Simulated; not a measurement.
# CuF2: magnetic states, part 2 of 3

The task, for CuF2: compare magnetic states; the runs are relaxing cell and atoms and single point.

DFT PBEsol+U, scalar-relativistic, plane waves, PAW. The steps go on from the part before.

## Step 5: Single point: moments +−−+

Input file input.yaml:

```yaml
crystal:
  lattice:
    - [6.64, 0.0, 0.0]
    - [0.0, 4.54, 0.0]
    - [-2.7868682953, 0.0, 4.5589330534]
  atoms:
    - { symbol: Cu, position: [0.0, 0.0, 0.0], spin: 1.0 }
    - { symbol: Cu, position: [0.5, 0.0, 0.0], spin: -1.0 }
    - { symbol: Cu, position: [0.0, 0.5, 0.5], spin: -1.0 }
    - { symbol: Cu, position: [0.5, 0.5, 0.5], spin: 1.0 }
    - { symbol: F, position: [0.128, 0.3, 0.3] }
    - { symbol: F, position: [0.628, 0.3, 0.3] }
    - { symbol: F, position: [0.372, 0.8, 0.2] }
    - { symbol: F, position: [0.872, 0.8, 0.2] }
    - { symbol: F, position: [0.372, 0.7, 0.7] }
    - { symbol: F, position: [0.872, 0.7, 0.7] }
    - { symbol: F, position: [0.128, 0.2, 0.8] }
    - { symbol: F, position: [0.628, 0.2, 0.8] }
magnetization:
  spin_polarized: true
scf:
  occupations: { method: gaussian, width: 0.02 }
output:
  forces: true
  stress: true
  populations: true
  write_density: true
  write_potential: true
  elf: true
  volumetric_format: npy
hamiltonian:
  hubbard: { sites: [{ species: Cu, l: d, u_eff: 7.0 }] }
  xc: pbesol
kpoints:
  mp_grid: { grid: [4, 6, 5] }
```

Command:

```sh
$ dft run input.yaml --threads 4 --pin off --max-ram 12288MiB --backend cpu --events-out ev --progress --plain --runs-dir out
```

The log of the run:

```text
Warning: RAYON_NUM_THREADS=4 ignored (pool sized by the plan → 4); use --threads N
Cu: projections on atomic orbitals take those of the free atom [Ne] 3s2 3p6 3d10 4s1, of charge +0.00 (hamiltonian.pseudopotentials.projection_atoms); the dataset's partial waves leave at most 2.0e-6 of an orbital's norm unspanned inside its sphere
F: projections on atomic orbitals take those of the free atom [He] 2s2 2p5, of charge +0.00 (hamiltonian.pseudopotentials.projection_atoms); the dataset's partial waves leave at most 1.6e-8 of an orbital's norm unspanned inside its sphere
[... 7 set-up lines as earlier in the session ...]
Crystal: 12 atoms, lattice volume = 137.432 Å³
Basis set: ecut = 420 eV, 2697 PW (Γ), exchange–correlation on 90×64×72 points (8 copies of the dense FFT grid, shifted against one another)
Bands: 82, of which v1, the nominal top of the filled ones, is band 66 counted from 1 (65 counted from 0)
[... 2 set-up lines as earlier in the session ...]
Magnetic group: BNS 14.80 (UNI 87), of the structure as read, at distance tolerance 5.2e-5 Å
k-points: 44 of 120
[... 8 set-up lines as earlier in the session ...]
Starting moments: Σ|m| = 4 μB on 4 of 12 sites
Starting magnetic order: antiferromagnet; a translation exchanges its spin sublattices: spin-degenerate at every k-point
[... 2 set-up lines as earlier in the session ...]
the translation (0.5, 0, 0) carries every atom to within crystal.symmetry.tolerance of an atom of its element with the starting moment reversed, but both spin channels are solved: the dense FFT box has an odd point count along it
SCF iter   1: F=—  HF=-32765.759243 eV  |F-HF|=—  |Δ(HF+E_count)|=         —  Δρ=1.62e-1 (↑1.62e-1 ↓1.62e-1)  dr2=8.26e1  dr2_m=8.34e0  M=0.000 μB ∫|m|=0.442 μB  β_m=0.30  ethr=3.10e-3  ⟨swp⟩=5.9  Hψ=26671  notcnv=0  defer=32
preconditioner: auto → Kerker (q_TF=auto, 2.710 Å⁻¹)  [metal: Δε(μ)=0.004 eV  Ē_g=17.373 eV  σ=0.020 eV  W_gap=0.12  n_scr=42 (ndim 8)  ℏωp=31.7 eV  f_vac=0.125  D(μ)=15.10/eV (n_scr^D=210)]
spin=Collinear: Kerker preconditioning applied to the charge; magnetization (m = ρ↑ − ρ↓) channel mixes plain (no charge-response kernel on spin).
SCF iter   2: F=—  HF=-32747.906561 eV  |F-HF|=—  |Δ(HF+E_count)|=    1.79e1  Δρ=6.41e-2 (↑6.41e-2 ↓6.41e-2)  dr2=1.09e1  dr2_m=2.37e0  M=-0.000 μB ∫|m|=1.382 μB  β_m=0.30  ethr=3.10e-3  ⟨swp⟩=3.0  Hψ=15359  notcnv=0  defer=798
preconditioner: auto → Resta (q_TF=auto, 2.710 Å⁻¹)  ε∞=4.6  [insulator: Δε(μ)=0.042 eV  Ē_g=16.642 eV  σ=0.020 eV  W_gap=0.86  n_scr=42 (ndim 8)  ℏωp=31.7 eV  f_vac=0.122  D(μ)=0.69/eV (n_scr^D=0)  ε∞_Penn≈4.6]
spin=Collinear: Resta preconditioning applied to the charge; magnetization (m = ρ↑ − ρ↓) channel mixes plain (no charge-response kernel on spin).
SCF iter   3: F=—  HF=-32745.743485 eV  |F-HF|=—  |Δ(HF+E_count)|=    2.16e0  Δρ=2.81e-2 (↑2.81e-2 ↓2.81e-2)  dr2=1.05e0  dr2_m=3.97e-1  M=0.000 μB ∫|m|=2.105 μB  β_m=0.30  ethr=3.10e-3  ⟨swp⟩=2.2  Hψ=10932  notcnv=0  defer=928
SCF iter   4: F=—  HF=-32746.642721 eV  |F-HF|=—  |Δ(HF+E_count)|=   8.99e-1  Δρ=1.37e-2 (↑1.37e-2 ↓1.37e-2)  dr2=1.57e-1  dr2_m=1.57e-1  M=0.000 μB ∫|m|=2.598 μB  β_m=1.00  ethr=7.93e-4  ⟨swp⟩=3.0  Hψ=14824  notcnv=0  defer=928
SCF iter   5: F=—  HF=-32747.887993 eV  |F-HF|=—  |Δ(HF+E_count)|=    1.25e0  Δρ=2.14e-2 (↑2.14e-2 ↓2.14e-2)  dr2=8.43e-1  dr2_m=2.62e-1  M=0.000 μB ∫|m|=3.167 μB  β_m=1.00  ethr=1.19e-4  ⟨swp⟩=3.0  Hψ=13032  notcnv=0  defer=928
SCF iter   6: F=—  HF=-32748.648036 eV  |F-HF|=—  |Δ(HF+E_count)|=   7.60e-1  Δρ=1.92e-2 (↑1.92e-2 ↓1.92e-2)  dr2=1.07e0  dr2_m=6.84e-2  M=0.000 μB ∫|m|=3.412 μB  β_m=1.00  ethr=1.19e-4  ⟨swp⟩=2.0  Hψ=8840  notcnv=0  defer=934
SCF iter   7: F=—  HF=-32749.649992 eV  |F-HF|=—  |Δ(HF+E_count)|=    1.00e0  Δρ=2.89e-2 (↑2.89e-2 ↓2.89e-2)  dr2=2.79e0  dr2_m=7.32e-2  M=0.000 μB ∫|m|=3.627 μB  β_m=1.00  ethr=1.19e-4  ⟨swp⟩=2.3  Hψ=9955  notcnv=0  defer=934
SCF iter   8: F=—  HF=-32750.101000 eV  |F-HF|=—  |Δ(HF+E_count)|=   4.51e-1  Δρ=2.51e-2 (↑2.51e-2 ↓2.51e-2)  dr2=2.40e0  dr2_m=1.42e-2  M=0.000 μB ∫|m|=3.711 μB  β_m=1.00  ethr=1.19e-4  ⟨swp⟩=2.8  Hψ=10669  notcnv=0  defer=934
SCF iter   9: F=—  HF=-32750.181716 eV  |F-HF|=—  |Δ(HF+E_count)|=   8.07e-2  Δρ=1.86e-2 (↑1.86e-2 ↓1.86e-2)  dr2=1.36e0  dr2_m=1.82e-3  M=0.000 μB ∫|m|=3.737 μB  β_m=0.30  ethr=1.19e-4  ⟨swp⟩=2.7  Hψ=11045  notcnv=0  defer=928
Mixer restart at iter 9: flushing history
spin-set hold released at iteration 9 (site moments contracting): the magnetisation degrees of freedom join the quasi-Newton model from the next iteration; the mixer history was flushed
SCF iter  10: F=—  HF=-32750.120466 eV  |F-HF|=—  |Δ(HF+E_count)|=   6.12e-2  Δρ=7.66e-3 (↑7.66e-3 ↓7.66e-3)  dr2=2.63e-1  dr2_m=2.09e-4  M=0.000 μB ∫|m|=3.714 μB  β_m=0.44  ethr=1.19e-4  ⟨swp⟩=3.0  Hψ=13532  notcnv=0  defer=928
SCF iter  11: F=—  HF=-32750.212985 eV  |F-HF|=—  |Δ(HF+E_count)|=   9.25e-2  Δρ=5.29e-3 (↑5.29e-3 ↓5.29e-3)  dr2=1.21e-1  dr2_m=3.72e-3  M=0.000 μB ∫|m|=3.754 μB  β_m=0.52  ethr=1.19e-4  ⟨swp⟩=2.5  Hψ=11850  notcnv=0  defer=932
SCF iter  12: F=—  HF=-32750.216099 eV  |F-HF|=—  |Δ(HF+E_count)|=   3.11e-3  Δρ=1.54e-3 (↑1.54e-3 ↓1.54e-3)  dr2=3.82e-3  dr2_m=1.81e-3  M=0.000 μB ∫|m|=3.772 μB  β_m=0.63  ethr=9.14e-5  ⟨swp⟩=2.7  Hψ=11178  notcnv=0  defer=932
SCF iter  13: F=—  HF=-32750.217053 eV  |F-HF|=—  |Δ(HF+E_count)|=   9.54e-4  Δρ=5.48e-4 (↑5.48e-4 ↓5.48e-4)  dr2=8.47e-4  dr2_m=5.50e-5  M=0.000 μB ∫|m|=3.769 μB  β_m=0.76  ethr=2.89e-6  ⟨swp⟩=2.0  Hψ=13648  notcnv=0  defer=924
SCF iter  14: F=—  HF=-32750.217623 eV  |F-HF|=—  |Δ(HF+E_count)|=   5.70e-4  Δρ=1.90e-4 (↑1.90e-4 ↓1.90e-4)  dr2=9.09e-5  dr2_m=1.10e-5  M=0.000 μB ∫|m|=3.765 μB  β_m=0.88  ethr=6.42e-7  ⟨swp⟩=2.1  Hψ=10679  notcnv=0  defer=924
SCF iter  15: F=—  HF=-32750.217664 eV  |F-HF|=—  |Δ(HF+E_count)|=   4.08e-5  Δρ=4.39e-5 (↑4.39e-5 ↓4.39e-5)  dr2=5.86e-6  dr2_m=5.67e-7  M=0.000 μB ∫|m|=3.765 μB  β_m=0.94  ethr=6.89e-8  ⟨swp⟩=2.0  Hψ=10942  notcnv=0  defer=924
SCF iter  16: F=—  HF=-32750.217680 eV  |F-HF|=—  |Δ(HF+E_count)|=   1.55e-5  Δρ=2.35e-5 (↑2.35e-5 ↓2.35e-5)  dr2=7.65e-7  dr2_m=2.50e-7  M=0.000 μB ∫|m|=3.765 μB  β_m=0.97  ethr=4.44e-9  ⟨swp⟩=2.0  Hψ=12090  notcnv=0  defer=924
SCF iter  17: F=—  HF=-32750.217686 eV  |F-HF|=—  |Δ(HF+E_count)|=   6.46e-6  Δρ=1.11e-5 (↑1.11e-5 ↓1.10e-5)  dr2=3.62e-7  dr2_m=4.75e-8  M=0.000 μB ∫|m|=3.765 μB  β_m=0.99  ethr=5.79e-10  ⟨swp⟩=2.0  Hψ=12100  notcnv=0  defer=924
SCF iter  18: F=—  HF=-32750.217688 eV  |F-HF|=—  |Δ(HF+E_count)|=   2.18e-6  Δρ=1.26e-5 (↑1.26e-5 ↓1.12e-5)  dr2=4.12e-7  dr2_m=3.99e-8  M=0.000 μB ∫|m|=3.765 μB  β_m=0.99  ethr=2.74e-10  ⟨swp⟩=2.0  Hψ=12100  notcnv=0  defer=924
SCF iter  19: F=—  HF=-32750.217688 eV  |F-HF|=—  |Δ(HF+E_count)|=   2.12e-7  Δρ=9.49e-6 (↑9.49e-6 ↓7.50e-6)  dr2=2.09e-7  dr2_m=5.54e-9  M=0.000 μB ∫|m|=3.765 μB  β_m=0.77  ethr=2.74e-10  ⟨swp⟩=2.0  Hψ=11972  notcnv=0  defer=924
SCF iter  20: F=-32750.217688 eV  HF=-32750.217688 eV  |F-HF|=2.99e-9  |Δ(HF+E_count)|=   5.26e-8  Δρ=2.05e-6 (↑1.94e-6 ↓2.05e-6)  dr2=9.73e-9  dr2_m=8.35e-10  M=0.000 μB ∫|m|=3.765 μB  ethr=7.58e-11  ⟨swp⟩=11.3  Hψ=50897  notcnv=0
SCF 1 converged in 20 iterations: F = -32750.217688 eV  dr2 = 9.73e-9
Symmetry: 2 space group operations
k-points: 62 of 120
Initial density: read from a saved state, or passed on in memory by an earlier SCF of this step, an earlier step, the calling program or the single point that the run made first
Starting moments: Σ|m| = 4 μB on 4 of 12 sites; this step starts from the density that it was given
Initial wavefunctions: those read from a saved state, or passed on in memory by an earlier step or the calling program
the translation (0.5, 0, 0) carries every atom to within crystal.symmetry.tolerance of an atom of its element with the starting moment reversed, but both spin channels are solved: the run starts from a saved state that isn't shown to keep it, or this solve from the single point that its walk made first
iter 1 solved again at ethr=7.37e-12 eV; its pass at ethr=7.58e-7 eV (dr2=9.73e-9 eV) is discarded
SCF iter   1: F=—  HF=-32750.217688 eV  |F-HF|=—  |Δ(HF+E_count)|=         —  Δρ=2.05e-6 (↑1.94e-6 ↓2.05e-6)  dr2=9.73e-9  dr2_m=8.35e-10  M=0.000 μB ∫|m|=3.765 μB  ethr=7.37e-12  ⟨swp⟩=1.0  Hψ=39276  notcnv=0
preconditioner: auto → Resta (q_TF=auto, 2.710 Å⁻¹)  ε∞=4.5  [insulator: Δε(μ)=3.237 eV  Ē_g=16.849 eV  σ=0.020 eV  W_gap=1.00  n_scr=42 (ndim 8)  ℏωp=31.7 eV  f_vac=0.169  D(μ)=0.00/eV (n_scr^D=0)  ε∞_Penn≈4.5]
spin=Collinear: Resta preconditioning applied to the charge; magnetization (m = ρ↑ − ρ↓) channel mixes plain (no charge-response kernel on spin).
SCF iter   2: F=—  HF=-32750.190421 eV  |F-HF|=—  |Δ(HF+E_count)|=   2.73e-2  Δρ=2.08e-3 (↑2.08e-3 ↓2.08e-3)  dr2=8.87e-3  dr2_m=1.55e-3  M=0.000 μB ∫|m|=3.753 μB  ethr=7.58e-7  ⟨swp⟩=1.0  Hψ=43083  notcnv=0
SCF iter   3: F=—  HF=-32750.217826 eV  |F-HF|=—  |Δ(HF+E_count)|=   2.74e-2  Δρ=5.87e-4 (↑5.87e-4 ↓5.87e-4)  dr2=8.48e-4  dr2_m=8.79e-5  M=0.000 μB ∫|m|=3.765 μB  ethr=7.58e-7  ⟨swp⟩=1.0  Hψ=29752  notcnv=0
SCF iter   4: F=—  HF=-32750.217659 eV  |F-HF|=—  |Δ(HF+E_count)|=   1.67e-4  Δρ=8.40e-5 (↑8.40e-5 ↓8.39e-5)  dr2=1.83e-5  dr2_m=1.24e-6  M=0.000 μB ∫|m|=3.765 μB  ethr=7.58e-7  ⟨swp⟩=1.0  Hψ=21080  notcnv=0
an SCF along what the orbitals of the run's state read of its open shells (or to have them read: on a GPU, or by another smearing), with 2 of the crystal's symmetry operations given up (62 k-points in place of 44), reached no lower state that the run goes on to. This is no proof of a minimum
SCF converged after 20 iterations
Magnetization: 0.0000 μB (66.0000 up, 66.0000 down)
Absolute magnetization: 3.7105 μB (∫|ρ↑−ρ↓|, with the PAW one-centre terms)
Spin contamination: 1.9484 ħ² per cell (⟨S²⟩ above its minimum at these occupations)
Per-site moments (μB) at R_I (Å): [(0.7835324818713256, 0.7865991331300128), (-0.7835328188782453, 0.7865991331300128), (-0.783532818878245, 0.7865991331300127), (0.7835324818713256, 0.7865991331300127), (-0.0026952020976997258, 0.786599133130013), (0.0026953651534104327, 0.7865991331300127), (-0.002695202097699713, 0.786599133130013), (0.0026953651534104422, 0.7865991331300128), (0.0026953651534104154, 0.7865991331300128), (-0.002695202097699689, 0.7865991331300127), (0.002695365153410545, 0.786599133130013), (-0.002695202097699595, 0.7865991331300128)]
Free energy (F): -32750.217688 eV
Harris-Foulkes:  -32750.217688 eV  (|F-HF|=2.99e-9)
Internal energy: -32750.217688 eV  (E = F + TS)
E sigma→0 (E₀):  -32750.217688 eV
Fermi energy:    5.954878 eV
--- Per-component energies (eV) ---
  E_band       = -2534.741489
  E_kinetic    = 2820.988700
  E_local      = -25207.055160  (includes V_loc(G=0)·N_el)
  E_nonlocal   = 2152.665403
  E_hartree    = 10684.264765
  E_xc         = -972.623826
  E_vxc        = -1256.358667  (∫ρ·V_xc dr)
  E_hubbard    = 2.987640  (on-site DFT+U / exact-exchange correction)
  E_vhub       = -122.496911  (the Hubbard potential's part of the band-sum identity)
  E_paw        = -8038.939874  (= ΣΔE_a)
  E_vpaw       = -2291.028279  (= ΣTr[D̂ρ^β])
  E_aug_tail   = 0.017415  (compensation charges beyond the density's cutoff)
  E_ewald      = -14193.687101
  E_core_change = 1.164350  (= ΣΔE_core)
  E_smearing   = -0.000000  (= −TS)
  E_closure    = 0.000000  (closes the sum)
  Σ components = -32750.217688   (vs F -32750.217688, Δ=0.00e0)
--- Forces (eV/Å), atoms counted from 1 ---
  atom   1  Cu    -0.00000000    -0.00000000     0.00000000
  atom   2  Cu     0.00000000    -0.00000000     0.00000000
  atom   3  Cu     0.00000000     0.00000000     0.00000000
  atom   4  Cu     0.00000000     0.00000000     0.00000000
  atom   5  F      0.11936523    -0.10515520    -0.10995738
  atom   6  F      0.11936640    -0.10515336    -0.10995624
  atom   7  F     -0.11936523    -0.10515520     0.10995738
  atom   8  F     -0.11936640    -0.10515336     0.10995624
  atom   9  F     -0.11936640     0.10515336     0.10995624
  atom  10  F     -0.11936523     0.10515520     0.10995738
  atom  11  F      0.11936640     0.10515336    -0.10995624
  atom  12  F      0.11936523     0.10515520    -0.10995738
  max |Σ_I F_I| component: 2.78e-17 eV/Å
--- Stress (GPa, compression-positive) ---
        0.632873       0.000000      -0.386924
        0.000000       0.553088      -0.000000
       -0.386820      -0.000000       0.401067
  P = ⅓ Tr σ = 0.5290 GPa (5.290 kbar)
--- Band table (eV; the first three rows and the last of 88) ---
  k-point 0 ↑: bands = ["-106.7534", "-106.7528", "-105.7019", "-105.7016", "-64.8554", "-64.8554", "-64.7468", "-64.7468", "-63.4970", "-63.4969", "-63.4510", "-63.4510", "-63.1189", "-63.1187", "-62.7242", "-62.7240", "-16.9614", "-16.5140", "-16.2868", "-16.2862", "-16.1347", "-16.1119", "-16.1033", "-16.1011", "-2.3679", "-2.2372", "-1.8148", "-1.4627", "-1.3138", "-1.0070", "-0.9230", "-0.7887", "-0.4597", "-0.1321", "-0.1058", "0.0489", "0.3381", "0.3895", "0.5076", "0.5477", "0.5964", "0.6563", "0.7543", "1.0536", "1.1691", "1.3497", "1.4276", "1.4468", "1.5522", "1.9574", "1.9577", "2.0329", "2.7349", "2.7701", "2.9535", "3.0803", "3.1145", "3.2214", "3.3621", "3.3668", "3.3740", "3.6576", "3.7915", "4.1045", "4.2676", "4.3363", "7.8543", "7.8927", "9.2565", "14.0020", "14.6736", "14.8001", "15.0191", "15.3195", "15.6142", "15.7486", "18.3472", "18.8055", "19.3887", "19.5779", "19.7064", "19.8154"]
  k-point 1 ↑: bands = ["-106.7532", "-106.7528", "-105.7019", "-105.7016", "-64.8554", "-64.8554", "-64.7468", "-64.7468", "-63.4970", "-63.4969", "-63.4510", "-63.4510", "-63.1189", "-63.1187", "-62.7241", "-62.7240", "-16.8914", "-16.5085", "-16.3289", "-16.2766", "-16.2254", "-16.1412", "-16.0835", "-16.0595", "-2.3526", "-2.2365", "-1.6353", "-1.3347", "-1.2158", "-0.9504", "-0.8485", "-0.7617", "-0.4714", "-0.2554", "-0.1490", "-0.0332", "0.1520", "0.2393", "0.3170", "0.5120", "0.5388", "0.5751", "0.7124", "1.1008", "1.2847", "1.2927", "1.4699", "1.5291", "1.6314", "2.0265", "2.1416", "2.2044", "2.7274", "2.8284", "3.0026", "3.0785", "3.1121", "3.1356", "3.2139", "3.3530", "3.5217", "3.6077", "3.6873", "4.0268", "4.1324", "4.1754", "7.7882", "7.7888", "9.8106", "13.7467", "14.0328", "14.4847", "14.9014", "15.5897", "15.8944", "16.9018", "18.0828", "18.9464", "19.0431", "19.1296", "19.4354", "19.9140"]
  k-point 2 ↑: bands = ["-106.7531", "-106.7529", "-105.7018", "-105.7017", "-64.8554", "-64.8554", "-64.7468", "-64.7468", "-63.4970", "-63.4970", "-63.4511", "-63.4511", "-63.1189", "-63.1188", "-62.7241", "-62.7240", "-16.7034", "-16.4801", "-16.4574", "-16.4111", "-16.2098", "-16.1719", "-16.0603", "-16.0455", "-2.3187", "-2.2713", "-1.1840", "-1.0555", "-0.9703", "-0.7765", "-0.7387", "-0.6951", "-0.5329", "-0.4872", "-0.2268", "-0.1676", "-0.1248", "-0.1210", "0.1719", "0.2545", "0.2776", "0.3692", "0.9172", "1.0739", "1.2169", "1.2213", "1.5524", "1.5622", "2.0885", "2.1785", "2.3845", "2.6754", "2.6812", "2.7797", "2.8584", "3.0456", "3.1033", "3.2127", "3.2968", "3.3876", "3.4098", "3.4867", "3.6272", "3.6992", "3.9503", "3.9527", "7.6365", "7.6537", "11.1201", "12.6481", "13.6316", "13.8710", "15.4442", "15.8919", "16.4959", "17.2689", "18.3216", "18.6301", "18.7964", "19.0237", "19.4557", "20.4396"]
  k-point 43 ↓: bands = ["-106.7528", "-106.7528", "-105.7018", "-105.7018", "-64.8554", "-64.8554", "-64.7468", "-64.7468", "-63.4970", "-63.4970", "-63.4511", "-63.4511", "-63.1188", "-63.1188", "-62.7241", "-62.7241", "-16.4997", "-16.4997", "-16.4060", "-16.4060", "-16.2107", "-16.2107", "-16.1650", "-16.1650", "-2.4858", "-2.4858", "-1.0871", "-1.0871", "-0.9766", "-0.9766", "-0.7431", "-0.7431", "-0.3560", "-0.3560", "-0.1507", "-0.1507", "0.0776", "0.0776", "0.3928", "0.3928", "0.5260", "0.5260", "0.9730", "0.9730", "1.2028", "1.2028", "1.5119", "1.5119", "1.7659", "1.7659", "2.2806", "2.2806", "2.4619", "2.4619", "2.6840", "2.6840", "3.4711", "3.4711", "3.5285", "3.5285", "3.5784", "3.5784", "3.6902", "3.6902", "3.9980", "3.9980", "7.5973", "7.5973", "13.1380", "13.1380", "13.5774", "13.5774", "15.4641", "15.4641", "16.1743", "16.1743", "17.7679", "17.7679", "17.8965", "17.8965", "20.7324", "20.7324"]
Occupation matrices written to <dir>
--- Löwdin populations: 12 sites ---
  site symbol       q [e]    m [muB]
     0     Cu     17.6212     0.7614
     1     Cu     17.6212    -0.7614
     2     Cu     17.6212    -0.7614
     3     Cu     17.6212     0.7614
     4      F      7.6192    -0.0037
     5      F      7.6192     0.0037
     6      F      7.6192    -0.0037
     7      F      7.6192     0.0037
     8      F      7.6192     0.0037
     9      F      7.6192    -0.0037
    10      F      7.6192     0.0037
    11      F      7.6192    -0.0037
  spilling = 0.004257 (of n_electrons = 132.000000)
```

Wall time 2.1 min (4 threads of Arm Neoverse V2, shared host); peak memory 3.8 GiB.

Site by site:

| atom | moment in the atom's sphere (μB) | Löwdin electrons |
| --- | --- | --- |
| Cu1 | 0.78 | 17.62 |
| Cu2 | -0.78 | 17.62 |
| Cu3 | -0.78 | 17.62 |
| Cu4 | 0.78 | 17.62 |
| F5 | 0.00 | 7.62 |
| F6 | 0.00 | 7.62 |
| F7 | 0.00 | 7.62 |
| F8 | 0.00 | 7.62 |
| F9 | 0.00 | 7.62 |
| F10 | 0.00 | 7.62 |
| F11 | 0.00 | 7.62 |
| F12 | 0.00 | 7.62 |

The Löwdin counts miss 0.56 of the 132 electrons, which the atomic orbitals do not span, so they are no charges.

Density in a lattice plane of the grid's cell (edges 6.64 and 5.34 Å, at 0.000 of the third edge), which holds Cu.

Ten even steps from ' ' (0.00 e/Å³) to '@' (69.88 e/Å³):
```
--..                ..----..                ..--
                                                
                                                
                                                
                                                
                                                
                                                
                                                
                                                
                                                
                                                
                                                
                                                
                                                
----..                ..----..                ..
@@++                  ++@@++                  ++
```
Columns run along the first of these edges and rows up along the second, over one cell in 24 and 16 even steps from the bottom left corner. Atoms in the plane (fractional): Cu at (0.00, 0.00), Cu at (0.50, 0.00).

ELF in the same plane.

Ten even steps from '0' (0.01) to '9' (0.93):
```
731111001247731111001247
211232101223211232101223
113553101111113553101111
025541000000025541000000
134420000000134420000000
011100000000011100000000
000000000000000000000000
000000000000000000000000
000000000000000000000000
000000000111000000000111
100000002443100000002443
000000014552000000014552
111110135531111110135531
232210123211232210123211
774210011113774210011113
973100000137973100000137
```
Columns run along the first of these edges and rows up along the second, over one cell in 24 and 16 even steps from the bottom left corner. Atoms in the plane (fractional): Cu at (0.00, 0.00), Cu at (0.50, 0.00).

Both are smooth fields of the valence electrons: close to the nuclei they are not physical.

Spin density (up less down) in a lattice plane of the grid's cell (edges 6.64 and 5.34 Å, at 0.000 of the third edge), which holds Cu.

Values in e/Å³, 10 rows by 12 columns:
```
 0.38  0.03  0.00  0.00  0.01 -0.14 -0.38 -0.03  0.00  0.00 -0.01  0.14
 0.00  0.00  0.00  0.00  0.00  0.00  0.00  0.00  0.00  0.00  0.00  0.00
 0.00  0.00  0.00  0.00  0.00  0.00  0.00  0.00  0.00  0.00  0.00  0.00
 0.00  0.00  0.00  0.00  0.00  0.00  0.00  0.00  0.00  0.00  0.00  0.00
 0.00  0.00  0.00  0.00  0.00  0.00  0.00  0.00  0.00  0.00  0.00  0.00
 0.00  0.00  0.00  0.00  0.00  0.00  0.00  0.00  0.00  0.00  0.00  0.00
 0.00  0.00  0.00  0.00  0.00  0.00  0.00  0.00  0.00  0.00  0.00  0.00
 0.00  0.00  0.00  0.00  0.00  0.00  0.00  0.00  0.00  0.00  0.00  0.00
 0.38  0.14 -0.01  0.00  0.00 -0.03 -0.38 -0.14  0.01  0.00  0.00  0.03
 3.63  0.29  0.00  0.00  0.00 -0.29 -3.63 -0.29  0.00  0.00  0.00  0.29
```
Columns run along the first of these edges and rows up along the second, over one cell in 12 and 10 even steps from the bottom left corner. Atoms in the plane (fractional): Cu at (0.00, 0.00), Cu at (0.50, 0.00).

Maxima of ELF outside the ion cores: 0.84 in the shell around F, 0.6 Å from F.

(Part 2 of 3 ends here.)
